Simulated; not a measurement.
# Ni2H: the equilibrium cell, part 3 of 3

The task: find the equilibrium cell of Ni2H, and whether it has a gap.

DFT r2SCAN, scalar-relativistic, plane waves, PAW. The steps go on from the part before.

### 4 Full relaxation

File input.yaml:

```yaml
crystal:
  lattice:
    - [2.5179434236, 0.0, 0.0]
    - [-1.2589717118, 2.1806029701, 0.0]
    - [0.0, 0.0, 4.1860838451]
  atoms:
    - { symbol: Ni, position: [0.6666666667, 0.3333333333, 0.77356297], spin: 0.75 }
    - { symbol: Ni, position: [0.3333333333, 0.6666666667, 0.2918271262], spin: 0.76 }
    - { symbol: H, position: [0.0, 0.0, 0.0186099038] }
basis:
  ecutwfc: 500
kpoints:
  mp_grid: { grid: [18, 18, 10] }
hamiltonian:
  xc: r2scan
scf:
  occupations: { method: gaussian, width: 0.1 }
output:
  forces: true
  stress: true
  eigenvalues: true
  populations: true
  write_density: true
  write_potential: true
  elf: true
  volumetric_format: npy
magnetization:
  spin_polarized: true
relax:
  adjacent_minimum: "off"
  f_tol: 0.005
  max_steps: 80
  cell: { stress_tol: 0.05 }
```

Started as:

```console
$ dft run input.yaml --threads 1 --pin off --max-ram 2560MiB --backend cpu --events-out ev --progress --plain --runs-dir out
```

Output:

```text
Warning: RAYON_NUM_THREADS=1 ignored (pool sized by the plan → 1); use --threads N
Engine: dft, aarch64-unknown-linux-gnu
Pseudopotentials: kind: paw
Pseudopotential: Ni, paw, valence charge 18, recommended cutoff 500 eV (meta_gga), Ni.paw
Pseudopotential: H, paw, valence charge 1, recommended cutoff 500 eV (meta_gga), H.paw
Functional definition: r2SCAN
  parameter k0 = 0.174
  parameter k1 = 0.065
  parameter a1 = 4.9479
  exchange = r2scan_x(k0 = k0, k1 = k1, a1 = a1)
  correlation = r2scan_c
Crystal: 3 atoms, lattice volume = 22.984 Å³
Basis set: ecut = 500 eV, 585 PW (Γ), exchange–correlation on 80×80×128 points (64 copies of the dense FFT grid, shifted against one another)
Bands: 24, of which v1, the nominal top of the filled ones, is band 19 counted from 1 (18 counted from 0)
Symmetry: 6 space group operations
Space group: P3m1 (ITA 156), of the structure as read, at distance tolerance 2.8e-5 Å
Magnetic group: BNS 156.49 (UNI 1279), of the structure as read, at distance tolerance 2.8e-5 Å
k-points: 330 of 3240 (time reversal used)
Non-local potential: Ni, projectors of the file, l = 0: 3, l = 1: 2, l = 2: 3, l = 3: 1
Non-local potential: H, projectors of the file, l = 0: 2, l = 1: 1
PAW form: soft (Blöchl's): semilocal exchange-correlation on the pseudo side does not see the compensation charge
PAW frozen core: Ni, regenerated for the run's functional (the file was generated under x = pbe(κ = 0.804, μ = 0.2195149727645171), c = pbe(β = 0.06672455060314922))
PAW one-centre angular grid: Ni, 590 points (default); XC on 160 Gauss nodes
PAW one-centre angular grid: H, 302 points (default); XC on 160 Gauss nodes
Initial density: superposition of atomic densities (chi_scale 0.1, normalization cell)
Starting moments: Σ|m| = 1.51 μB on 2 of 3 sites
Initial wavefunctions: pseudopotential atomic-orbital guess
Functional: x = r2scan, c = r2scan; τ floored in thin density (d = 2e-4 eV/Å³)
iter 1 solved again at ethr=1.72e-3 eV; its pass at ethr=3.10e-3 eV (dr2=6.35e-1 eV) is discarded
SCF iter   1: F=—  HF=-11704.003221 eV  |F-HF|=—  |Δ(HF+E_count)|=         —  Δρ=4.12e-2 (↑1.71e-2 ↓4.12e-2)  dr2=4.62e-1  dr2_τ=1.23e-2  dr2_m=6.99e-2  M=1.418 μB ∫|m|=1.554 μB  β_m=1.00  ethr=1.72e-3  ⟨swp⟩=3.8  Hψ=93008  notcnv=0
Mixer restart at iter 1: flushing history
preconditioner: auto → none  [metal: Δε(μ)=0.001 eV  Ē_g=10.547 eV  σ=0.100 eV  W_gap=0.01  n_scr=8 (ndim 8)  ℏωp=35.5 eV  f_vac=0.000  D(μ)=4.85/eV (n_scr^D=98)  sad-step TF]
SCF iter   2: F=—  HF=-11704.004954 eV  |F-HF|=—  |Δ(HF+E_count)|=   1.73e-3  Δρ=1.60e-2 (↑1.38e-2 ↓1.60e-2)  dr2=8.20e-2  dr2_τ=5.86e-4  dr2_m=1.76e-3  M=1.351 μB ∫|m|=1.553 μB  β_m=1.00  ethr=1.25e-3  ⟨swp⟩=5.0  Hψ=33378  notcnv=0  defer=49  κ⁻¹=1.0e0(r=1)
SCF iter   3: F=—  HF=-11704.845603 eV  |F-HF|=—  |Δ(HF+E_count)|=         —  Δρ=2.57e-2 (↑9.59e-3 ↓2.57e-2)  dr2=1.01e-1  dr2_τ=5.17e-4  dr2_m=2.30e-2  M=1.214 μB ∫|m|=1.431 μB  β_m=1.00  ethr=2.22e-4  ⟨swp⟩=2.4  Hψ=27485  notcnv=0  defer=493
Mixer restart at iter 3: flushing history
SCF iter   4: F=—  HF=-11705.488326 eV  |F-HF|=—  |Δ(HF+E_count)|=   6.43e-1  Δρ=1.53e-2 (↑6.45e-3 ↓1.53e-2)  dr2=4.30e-2  dr2_τ=4.92e-4  dr2_m=6.26e-3  M=1.147 μB ∫|m|=1.369 μB  β_m=1.00  ethr=2.22e-4  ⟨swp⟩=2.3  Hψ=29536  notcnv=0  defer=493  κ⁻¹=1.0e0(r=1)
SCF iter   5: F=—  HF=-11706.224941 eV  |F-HF|=—  |Δ(HF+E_count)|=   7.37e-1  Δρ=1.10e-2 (↑4.36e-3 ↓1.10e-2)  dr2=3.37e-2  dr2_τ=5.86e-5  dr2_m=3.16e-3  M=1.005 μB ∫|m|=1.225 μB  β_m=1.00  ethr=1.16e-4  ⟨swp⟩=2.7  Hψ=32803  notcnv=0  defer=502  κ⁻¹=2.4e-1(r=2)
SCF iter   6: F=—  HF=-11706.193212 eV  |F-HF|=—  |Δ(HF+E_count)|=   3.17e-2  Δρ=1.17e-2 (↑4.78e-3 ↓1.17e-2)  dr2=3.83e-2  dr2_τ=6.45e-5  dr2_m=3.39e-3  M=1.016 μB ∫|m|=1.236 μB  β_m=1.00  ethr=9.12e-5  ⟨swp⟩=1.0  Hψ=19648  notcnv=0  defer=502  κ⁻¹=1.8e-3(r=3)
SCF iter   7: F=—  HF=-11706.315491 eV  |F-HF|=—  |Δ(HF+E_count)|=   1.22e-1  Δρ=9.90e-3 (↑2.96e-3 ↓9.90e-3)  dr2=2.41e-2  dr2_τ=3.13e-5  dr2_m=3.17e-3  M=0.950 μB ∫|m|=1.160 μB  β_m=1.00  ethr=9.12e-5  ⟨swp⟩=2.0  Hψ=21297  notcnv=0  defer=526  κ⁻¹=1.6e-3(r=4)
SCF iter   8: F=—  HF=-11706.366654 eV  |F-HF|=—  |Δ(HF+E_count)|=   5.12e-2  Δρ=7.36e-3 (↑1.80e-3 ↓7.36e-3)  dr2=1.12e-2  dr2_τ=1.39e-5  dr2_m=2.20e-3  M=0.895 μB ∫|m|=1.094 μB  β_m=1.00  ethr=6.51e-5  ⟨swp⟩=1.7  Hψ=19782  notcnv=0  defer=536  κ⁻¹=1.3e-4(r=5)
SCF iter   9: F=—  HF=-11706.405244 eV  |F-HF|=—  |Δ(HF+E_count)|=   3.86e-2  Δρ=2.20e-3 (↑1.17e-3 ↓2.20e-3)  dr2=8.65e-4  dr2_τ=5.43e-6  dr2_m=1.85e-4  M=0.772 μB ∫|m|=0.939 μB  β_m=1.00  ethr=3.03e-5  ⟨swp⟩=2.0  Hψ=32033  notcnv=0  defer=546  κ⁻¹=6.7e-5(r=6)
SCF iter  10: F=—  HF=-11706.412189 eV  |F-HF|=—  |Δ(HF+E_count)|=   6.94e-3  Δρ=1.13e-3 (↑1.13e-3 ↓1.10e-3)  dr2=1.19e-4  dr2_τ=1.57e-6  dr2_m=1.59e-4  M=0.779 μB ∫|m|=0.946 μB  β_m=1.00  ethr=2.34e-6  ⟨swp⟩=2.3  Hψ=30277  notcnv=0  defer=546  κ⁻¹=6.1e-5(r=7)
SCF iter  11: F=—  HF=-11706.416639 eV  |F-HF|=—  |Δ(HF+E_count)|=   4.45e-3  Δρ=8.86e-4 (↑7.37e-4 ↓8.86e-4)  dr2=1.58e-4  dr2_τ=8.67e-7  dr2_m=6.11e-5  M=0.756 μB ∫|m|=0.914 μB  β_m=1.00  ethr=3.21e-7  ⟨swp⟩=2.0  Hψ=28284  notcnv=0  defer=546  κ⁻¹=2.4e-5(r=8)
SCF iter  12: F=—  HF=-11706.418261 eV  |F-HF|=—  |Δ(HF+E_count)|=   1.62e-3  Δρ=6.77e-4 (↑4.96e-4 ↓6.77e-4)  dr2=4.63e-5  dr2_τ=3.78e-7  dr2_m=4.81e-5  M=0.747 μB ∫|m|=0.901 μB  β_m=1.00  ethr=3.21e-7  ⟨swp⟩=2.0  Hψ=27525  notcnv=0  defer=546  κ⁻¹=3.7e-5(r=8)
SCF iter  13: F=—  HF=-11706.419569 eV  |F-HF|=—  |Δ(HF+E_count)|=   1.31e-3  Δρ=4.79e-4 (↑2.58e-4 ↓4.79e-4)  dr2=1.29e-5  dr2_τ=1.44e-7  dr2_m=2.42e-5  M=0.726 μB ∫|m|=0.872 μB  β_m=1.00  ethr=1.25e-7  ⟨swp⟩=2.2  Hψ=28607  notcnv=0  defer=546  κ⁻¹=2.3e-5(r=8)
SCF iter  14: F=—  HF=-11706.419638 eV  |F-HF|=—  |Δ(HF+E_count)|=   6.95e-5  Δρ=2.91e-4 (↑1.63e-4 ↓2.91e-4)  dr2=1.50e-5  dr2_τ=6.89e-8  dr2_m=5.74e-6  M=0.713 μB ∫|m|=0.855 μB  β_m=1.00  ethr=3.49e-8  ⟨swp⟩=2.5  Hψ=30735  notcnv=0  defer=546  κ⁻¹=1.8e-5(r=8)
SCF iter  15: F=—  HF=-11706.419748 eV  |F-HF|=—  |Δ(HF+E_count)|=   1.10e-4  Δρ=2.01e-4 (↑1.40e-4 ↓2.01e-4)  dr2=9.71e-7  dr2_τ=1.81e-8  dr2_m=5.60e-6  M=0.713 μB ∫|m|=0.855 μB  β_m=1.00  ethr=3.49e-8  ⟨swp⟩=2.0  Hψ=27976  notcnv=0  defer=546  κ⁻¹=8.7e-6(r=8)
SCF iter  16: F=—  HF=-11706.419774 eV  |F-HF|=—  |Δ(HF+E_count)|=   2.61e-5  Δρ=1.48e-4 (↑1.09e-4 ↓1.48e-4)  dr2=9.59e-7  dr2_τ=1.11e-8  dr2_m=2.91e-6  M=0.715 μB ∫|m|=0.858 μB  β_m=1.00  ethr=2.62e-9  ⟨swp⟩=2.0  Hψ=28058  notcnv=0  defer=546  κ⁻¹=1.7e-6(r=8)
SCF iter  17: F=—  HF=-11706.419791 eV  |F-HF|=—  |Δ(HF+E_count)|=   1.65e-5  Δρ=1.44e-4 (↑6.55e-5 ↓1.44e-4)  dr2=1.60e-6  dr2_τ=8.41e-9  dr2_m=1.89e-6  M=0.716 μB ∫|m|=0.859 μB  β_m=1.00  ethr=2.59e-9  ⟨swp⟩=2.0  Hψ=28235  notcnv=0  defer=546  κ⁻¹=4.1e-5(r=8)
SCF iter  18: F=—  HF=-11706.419788 eV  |F-HF|=—  |Δ(HF+E_count)|=   2.93e-6  Δρ=1.26e-4 (↑5.11e-5 ↓1.26e-4)  dr2=1.39e-6  dr2_τ=5.27e-9  dr2_m=1.26e-6  M=0.714 μB ∫|m|=0.857 μB  β_m=1.00  ethr=2.59e-9  ⟨swp⟩=2.0  Hψ=27934  notcnv=0  defer=546  κ⁻¹=3.7e-4(r=8)
SCF iter  19: F=—  HF=-11706.419806 eV  |F-HF|=—  |Δ(HF+E_count)|=   1.80e-5  Δρ=1.04e-4 (↑7.82e-5 ↓1.04e-4)  dr2=2.16e-7  dr2_τ=5.55e-9  dr2_m=1.53e-6  M=0.716 μB ∫|m|=0.858 μB  β_m=1.00  ethr=2.59e-9  ⟨swp⟩=2.0  Hψ=27953  notcnv=0  defer=546  κ⁻¹=4.3e-4(r=8)
SCF iter  20: F=—  HF=-11706.419815 eV  |F-HF|=—  |Δ(HF+E_count)|=   9.10e-6  Δρ=4.75e-5 (↑4.75e-5 ↓4.70e-5)  dr2=2.05e-7  dr2_τ=3.26e-9  dr2_m=2.18e-7  M=0.719 μB ∫|m|=0.862 μB  β_m=1.00  ethr=5.82e-10  ⟨swp⟩=2.7  Hψ=31291  notcnv=0  defer=546  κ⁻¹=2.1e-4(r=8)
SCF iter  21: F=—  HF=-11706.419818 eV  |F-HF|=—  |Δ(HF+E_count)|=   2.94e-6  Δρ=2.41e-5 (↑2.41e-5 ↓2.19e-5)  dr2=4.24e-8  dr2_τ=1.03e-9  dr2_m=5.39e-8  M=0.719 μB ∫|m|=0.862 μB  β_m=1.00  ethr=5.53e-10  ⟨swp⟩=2.0  Hψ=28258  notcnv=0  defer=546  κ⁻¹=2.2e-4(r=8)
SCF iter  22: F=—  HF=-11706.419820 eV  |F-HF|=—  |Δ(HF+E_count)|=   1.86e-6  Δρ=1.24e-5 (↑1.24e-5 ↓1.22e-5)  dr2=1.56e-8  dr2_τ=1.86e-10  dr2_m=1.78e-8  M=0.720 μB ∫|m|=0.863 μB  β_m=1.00  ethr=1.14e-10  ⟨swp⟩=2.8  Hψ=30523  notcnv=0  defer=546  κ⁻¹=2.7e-4(r=8)
SCF iter  23: F=—  HF=-11706.419820 eV  |F-HF|=—  |Δ(HF+E_count)|=   1.15e-7  Δρ=1.02e-5 (↑8.62e-6 ↓1.02e-5)  dr2=5.01e-9  dr2_τ=7.79e-11  dr2_m=1.55e-8  M=0.720 μB ∫|m|=0.863 μB  β_m=1.00  ethr=4.21e-11  ⟨swp⟩=2.0  Hψ=28257  notcnv=0  defer=546  κ⁻¹=9.4e-4(r=8)
SCF iter  24: F=—  HF=-11706.419820 eV  |F-HF|=—  |Δ(HF+E_count)|=   2.53e-7  Δρ=5.06e-6 (↑2.54e-6 ↓5.06e-6)  dr2=4.60e-9  dr2_τ=3.12e-11  dr2_m=1.34e-9  M=0.720 μB ∫|m|=0.864 μB  β_m=1.00  ethr=1.35e-11  ⟨swp⟩=2.9  Hψ=36236  notcnv=0  defer=546  κ⁻¹=5.5e-4(r=8)
SCF iter  25: F=-11706.419820 eV  HF=-11706.419820 eV  |F-HF|=6.52e-9  |Δ(HF+E_count)|=   5.28e-9  Δρ=6.41e-6 (↑2.86e-6 ↓6.41e-6)  dr2=1.06e-8  dr2_τ=3.30e-11  dr2_m=2.04e-9  M=0.720 μB ∫|m|=0.864 μB  ethr=1.24e-11  ⟨swp⟩=10.4  Hψ=114150  notcnv=0
SCF 1 converged in 25 iterations: F = -11706.419820 eV  dr2 = 1.06e-8
relax step   1: F+E_penalty+E_count = -11706.41981988 eV  Δ(F+E_penalty+E_count) = +0.000e0 eV  max|allowed force component| = 3.695e-2 eV/Å  Δτ_max = 0.0000 Å  P = +0.257 GPa  Ω = 22.984 Å³  (25 SCF iters, dr2 threshold 1.00e-7 eV, accepted)
[... 16 lines left out ...]
relax step   2: F+E_penalty+E_count = -11706.41987635 eV  Δ(F+E_penalty+E_count) = -5.647e-5 eV  max|allowed force component| = 2.634e-2 eV/Å  Δτ_max = 0.0010 Å  P = +0.119 GPa  Ω = 22.998 Å³  energy of the carried Pulay correction = -1.784e-5 eV  (9 SCF iters, dr2 threshold 3.00e-7 eV, accepted)
[... 17 lines left out ...]
relax step   3: F+E_penalty+E_count = -11706.42000851 eV  Δ(F+E_penalty+E_count) = -1.322e-4 eV  max|allowed force component| = 1.100e-2 eV/Å  Δτ_max = 0.0058 Å  P = -0.076 GPa  Ω = 23.013 Å³  energy of the carried Pulay correction = -3.733e-5 eV  (13 SCF iters, dr2 threshold 1.08e-7 eV, accepted)
[... 19 lines left out ...]
relax step   4: F+E_penalty+E_count = -11706.42008817 eV  Δ(F+E_penalty+E_count) = -7.965e-5 eV  max|allowed force component| = 8.609e-3 eV/Å  Δτ_max = 0.0061 Å  P = -0.062 GPa  Ω = 23.006 Å³  energy of the carried Pulay correction = -2.856e-5 eV  (15 SCF iters, dr2 threshold 2.44e-8 eV, accepted)
[... 19 lines left out ...]
relax step   5: F+E_penalty+E_count = -11706.42012623 eV  Δ(F+E_penalty+E_count) = -3.806e-5 eV  max|allowed force component| = 9.409e-4 eV/Å  Δτ_max = 0.0067 Å  P = +0.006 GPa  Ω = 22.994 Å³  energy of the carried Pulay correction = -1.257e-5 eV  (15 SCF iters, dr2 threshold 2.87e-8 eV, accepted)
[... 30 lines left out ...]
relax step   6: F+E_penalty+E_count = -11706.42013278 eV  Δ(F+E_penalty+E_count) = -6.554e-6 eV  max|allowed force component| = 9.417e-4 eV/Å  Δτ_max = 0.0000 Å  P = +0.006 GPa  Ω = 22.994 Å³  stress off target by 1.47e-2 GPa  SCF on the basis re-selected at this cell (its energy is not comparable with the rows above)  (24 SCF iters)
basis re-selected at this cell: Δ(F+E_penalty+E_count) = -6.554e-6 eV, ΔP = +0.000 GPa vs the last step (what re-selecting the basis moved, of the pressure what is left beyond the Pulay correction that the steps carried, after the strain that the cell walked since its last selection, with what the two solves' SCF thresholds leave and, on support functions, any second-order correction that the steps lacked; it is no measure of the basis error at this ecutwfc). This SCF's stress stands 1.47e-2 GPa from its target on what of the cell is left free (relax.cell.stress_tol is 5.00e-2 GPa) and its largest allowed force component is 9.42e-4 eV/Å (relax.f_tol is 5.00e-3 eV/Å): within both
SCF converged after 24 iterations
Stability not checked: this state was not tested for a lower state beside it, because the mixer in use, unlike msr1, does not test its closes by its own steps (another_mixer; see scf.mixing.algorithm and scf.lower_state_search)
Magnetization: 0.7279 μB (18.8639 up, 18.1361 down)
Absolute magnetization: 0.8747 μB (∫|ρ↑−ρ↓|, with the PAW one-centre terms)
Spin contamination: 0.0109 ħ² per cell (⟨S²⟩ above its minimum at these occupations)
Per-site moments (μB) at R_I (Å): [(0.3225739290193329, 0.7414132635660132), (0.45325270590321315, 0.7561614768858814), (-0.008636966775320906, 0.7414132635660132)]
Free energy (F): -11706.420133 eV
Harris-Foulkes:  -11706.420133 eV  (|F-HF|=0.00e0)
Internal energy: -11706.401587 eV  (E = F + TS)
E sigma→0 (E₀):  -11706.410860 eV
Entropy (-TS):   -0.018546 eV (-6.182 meV/atom)
Fermi energy:    17.783074 eV
--- Per-component energies (eV) ---
  E_band       = -615.947550
  E_kinetic    = 581.420858
  E_local      = -6990.752935  (includes V_loc(G=0)·N_el)
  E_nonlocal   = 1288.772205
  E_hartree    = 2933.131784
  E_xc         = -167.113270
  E_vxc        = -247.327321  (∫ρ·V_xc dr)
  E_paw        = -3294.535151  (= ΣΔE_a)
  E_vpaw       = -1132.252577  (= ΣTr[D̂ρ^β])
  E_aug_tail   = -0.000151  (compensation charges beyond the density's cutoff)
  E_vtau       = 17.928465  (kinetic-family band-sum trace: ∫τ·v_τ [+ j·A + Jᵃ·Aᵃ] dr)
  E_ewald      = -6056.724791
  E_core_change = -0.600137  (= ΣΔE_core)
  E_smearing   = -0.018546  (= −TS)
  E_closure    = -0.000000  (closes the sum)
  Σ components = -11706.420133   (vs F -11706.420133, Δ=0.00e0)
--- Forces (eV/Å), atoms counted from 1 ---
  atom   1  Ni     0.00000000    -0.00000000     0.00039556
  atom   2  Ni     0.00000000     0.00000000     0.00054617
  atom   3  H      0.00000000    -0.00000000    -0.00094167
  max |Σ_I F_I| component: 5.56e-8 eV/Å
--- Stress (GPa, compression-positive) ---
        0.014689       0.000000      -0.000000
        0.000000       0.014689      -0.000000
       -0.000000      -0.000000      -0.009924
  P = ⅓ Tr σ = 0.0065 GPa (0.065 kbar)
--- Band table (eV; the first three rows and the last of 660) ---
  k-point 0 ↑: bands = ["-89.3975", "-89.2240", "-48.3227", "-48.2568", "-48.2568", "-48.0912", "-48.0912", "-48.0666", "5.7129", "12.6099", "14.4256", "15.3402", "15.3440", "15.3440", "15.6578", "15.6578", "16.1847", "16.1847", "17.0335", "17.0335", "22.3053", "33.5274", "41.3396", "41.4476"]
  k-point 1 ↑: bands = ["-89.3974", "-89.2241", "-48.3196", "-48.2567", "-48.2567", "-48.0913", "-48.0913", "-48.0697", "5.7795", "12.4086", "14.3966", "15.3262", "15.3299", "15.3299", "15.6378", "15.6378", "16.2260", "16.2260", "17.0287", "17.0287", "22.7149", "33.4358", "40.3509", "41.4249"]
  k-point 2 ↑: bands = ["-89.3972", "-89.2243", "-48.3113", "-48.2565", "-48.2565", "-48.0915", "-48.0915", "-48.0782", "5.9677", "11.8757", "14.3659", "15.2869", "15.3011", "15.3011", "15.5833", "15.5833", "16.3344", "16.3344", "17.0098", "17.0098", "23.8177", "33.1156", "38.5090", "41.4103"]
  k-point 329 ↓: bands = ["-88.6652", "-88.6182", "-47.6788", "-47.6593", "-47.6494", "-47.6053", "-47.5414", "-47.5287", "10.6069", "14.4717", "14.5275", "14.5631", "15.2911", "15.3299", "16.2349", "16.6522", "17.6493", "17.8041", "20.7627", "22.6355", "22.6774", "24.3135", "26.1667", "26.2234"]
--- Relaxed structure (5 steps of the walk, 5 accepted, 1 SCFs on fresh bases) ---
  F+E_penalty+E_count = -11706.42013278 eV   max|allowed force component| = 9.417e-4 eV/Å   (the final SCF, on the basis selected at the relaxed cell)
  cell:  # Å, volume = 22.9939 Å³
    - [2.517059822111111, -6.539964657389745e-20, -2.2741286345075334e-34]
    - [-1.2585299110555555, 2.1798377487933625, -1.2402926219326577e-33]
    - [-3.7807414771238854e-34, -2.599259765522671e-33, 4.190788754733067]
  atoms:
    - { symbol: Ni, position: [0.6666666666666666, 0.33333333333333326, 0.7708742336546073] }
    - { symbol: Ni, position: [0.33333333333333326, 0.6666666666666665, 0.28987256981426857] }
    - { symbol: H, position: [3.8990186803937015e-34, 5.078456432462666e-34, 0.02325319653112419] }
--- Löwdin populations: 3 sites ---
  site symbol       q [e]    m [muB]
     0     Ni     17.6898     0.3214
     1     Ni     17.6792     0.4477
     2      H      1.2358    -0.0011
  spilling = 0.010681 (of n_electrons = 37.000000)
```

It took 15 min on 1 thread of Arm Neoverse V2, shared host; peak memory 0.9 GiB.

The steps of the relaxation:

```
step  E - E(step 1) (eV/cell)  largest force component (eV/Å)  pressure (GPa)  volume (Å³)
   1                   0.0000                          0.0369            0.26        22.98
   2                  -0.0001                          0.0263            0.12        23.00
   3                  -0.0002                          0.0110           -0.08        23.01
   4                  -0.0003                          0.0086           -0.06        23.01
   5                  -0.0003                          0.0009            0.01        22.99
   6                  -0.0003                          0.0009            0.01        22.99
```

Step 1 is the start. Step 6 repeats the geometry before it on a plane-wave basis chosen anew for that cell, so its energy need not be comparable with the rows above.

|  | before | after | change |
| --- | --- | --- | --- |
| a (Å) | 2.518 | 2.517 | 0.0 % |
| b (Å) | 2.518 | 2.517 | 0.0 % |
| c (Å) | 4.186 | 4.191 | +0.1 % |
| volume (Å³/atom) | 7.66 | 7.66 | 0.0 % |
| shortest distance (Å) | 1.779 | 1.797 | +1.0 % |
| space group (0.01 Å) | P3m1 | P3m1 | same |

The run keeps the 6 symmetry operations of the start, so it could not have lowered the symmetry.

By site:

```csv
atom,moment in the atom's sphere (μB),Löwdin electrons
Ni1,0.32,17.69
Ni2,0.45,17.68
H3,-0.01,1.24
```

The Löwdin counts miss 0.40 of the 37 electrons, which the atomic orbitals do not span, so they are no charges.

Density in a lattice plane of the grid's cell (edges 2.52 and 4.19 Å, at 0.000 of the third edge), which holds H.

Ten even steps from ' ' (0.17 e/Å³) to '@' (1.60 e/Å³):
```
++==::..................::==
::::......::::::::::......::
........::--++++++--::......
    ....::++##%%##++::....  
      ..::++##@@##++::..    
      ..::--++**++--::..    
        ..::::--::::..      
          ..........        
            ......          
            ......          
          ..........        
        ..::------::..      
      ..::==******==::..    
      ..::++##@@%%++::..    
    ....::==##%%##==::....  
........::--==++==--::......
::::........::::::........::
==--::..................::--
@@##--::..          ..::--##
@@##==::..          ..::==##
```
Columns run along the first of these edges and rows up along the second, over one cell in 14 and 20 even steps from the bottom left corner. Atoms in the plane (fractional): H at (0.00, 0.02).

ELF in the same plane.

Ten even steps from '0' (0.16) to '9' (0.98):
```
98731000001378
66310000000136
33100000000013
21000000000001
11000000000001
10000000000000
10000000000000
11000000000001
11110000000111
11100000000011
11000000000001
11000000000001
11000000000001
11000000000001
11000000000001
32100000000012
65310000000135
98631000001368
99852100012589
99852100012589
```
Columns run along the first of these edges and rows up along the second, over one cell in 14 and 20 even steps from the bottom left corner. Atoms in the plane (fractional): H at (0.00, 0.02).

Both are smooth fields of the valence electrons: close to the nuclei they are not physical.

Spin density (up less down) in a lattice plane of the grid's cell (edges 2.52 and 4.19 Å, at 0.000 of the third edge), which holds H.

Ten even steps from ' ' (-0.01 e/Å³) to '@' (0.06 e/Å³):
```
    ........      ........  
    ......................  
      ....::------::....    
      ..::--++**++--::..    
      ..::==******==::..    
      ....::======::....    
      ......::::::......    
            ......          
                            
                            
          ..........        
        ....::::::....      
      ..::==++**++--::..    
      ..--++%%@@%%++--..    
      ..::==**##**==::..    
      ....::------::....    
        ..............      
                            
                            
                            
```
Columns run along the first of these edges and rows up along the second, over one cell in 14 and 20 even steps from the bottom left corner. Atoms in the plane (fractional): H at (0.00, 0.02).

Maxima of ELF outside the ion cores: 0.98 at H.

### 5 Outcome

What follows sums up all 3 parts. Changes of volume or cell count from the first structure of part 1.

| quantity | value |
| --- | --- |
| relaxed cell | a = 2.517 Å, b = 2.517 Å, c = 4.191 Å, α = 90.00°, β = 90.00°, γ = 120.00° |
| space group (0.01 Å) | P3m1 (No. 156) |
| volume | 7.66 Å³/atom |
| formation energy (elements from runs with the same settings, not shown) | +0.04 eV/atom |
| total moment | 0.73 μB/cell |
| energy, smearing taken to zero | -3902.1370 eV/atom |
| gap on the mesh | none (metal) |
| remaining pressure | 0.01 GPa |

**Reading.** The relaxed volume is 13.3 % smaller than at the start. A change this large, from a start under high stress, points beyond the functional: the entry may be disordered, lack atoms or hold sites in another order than in this ordered cell, or the electronic state differs. The mesh shows no gap. The largest site moment is 0.45 μB. Other magnetic orders or occupations could lie lower; they were not searched in full. The small moment in this metal comes from r2SCAN alone, which enlarges such moments; no other functional was run here.
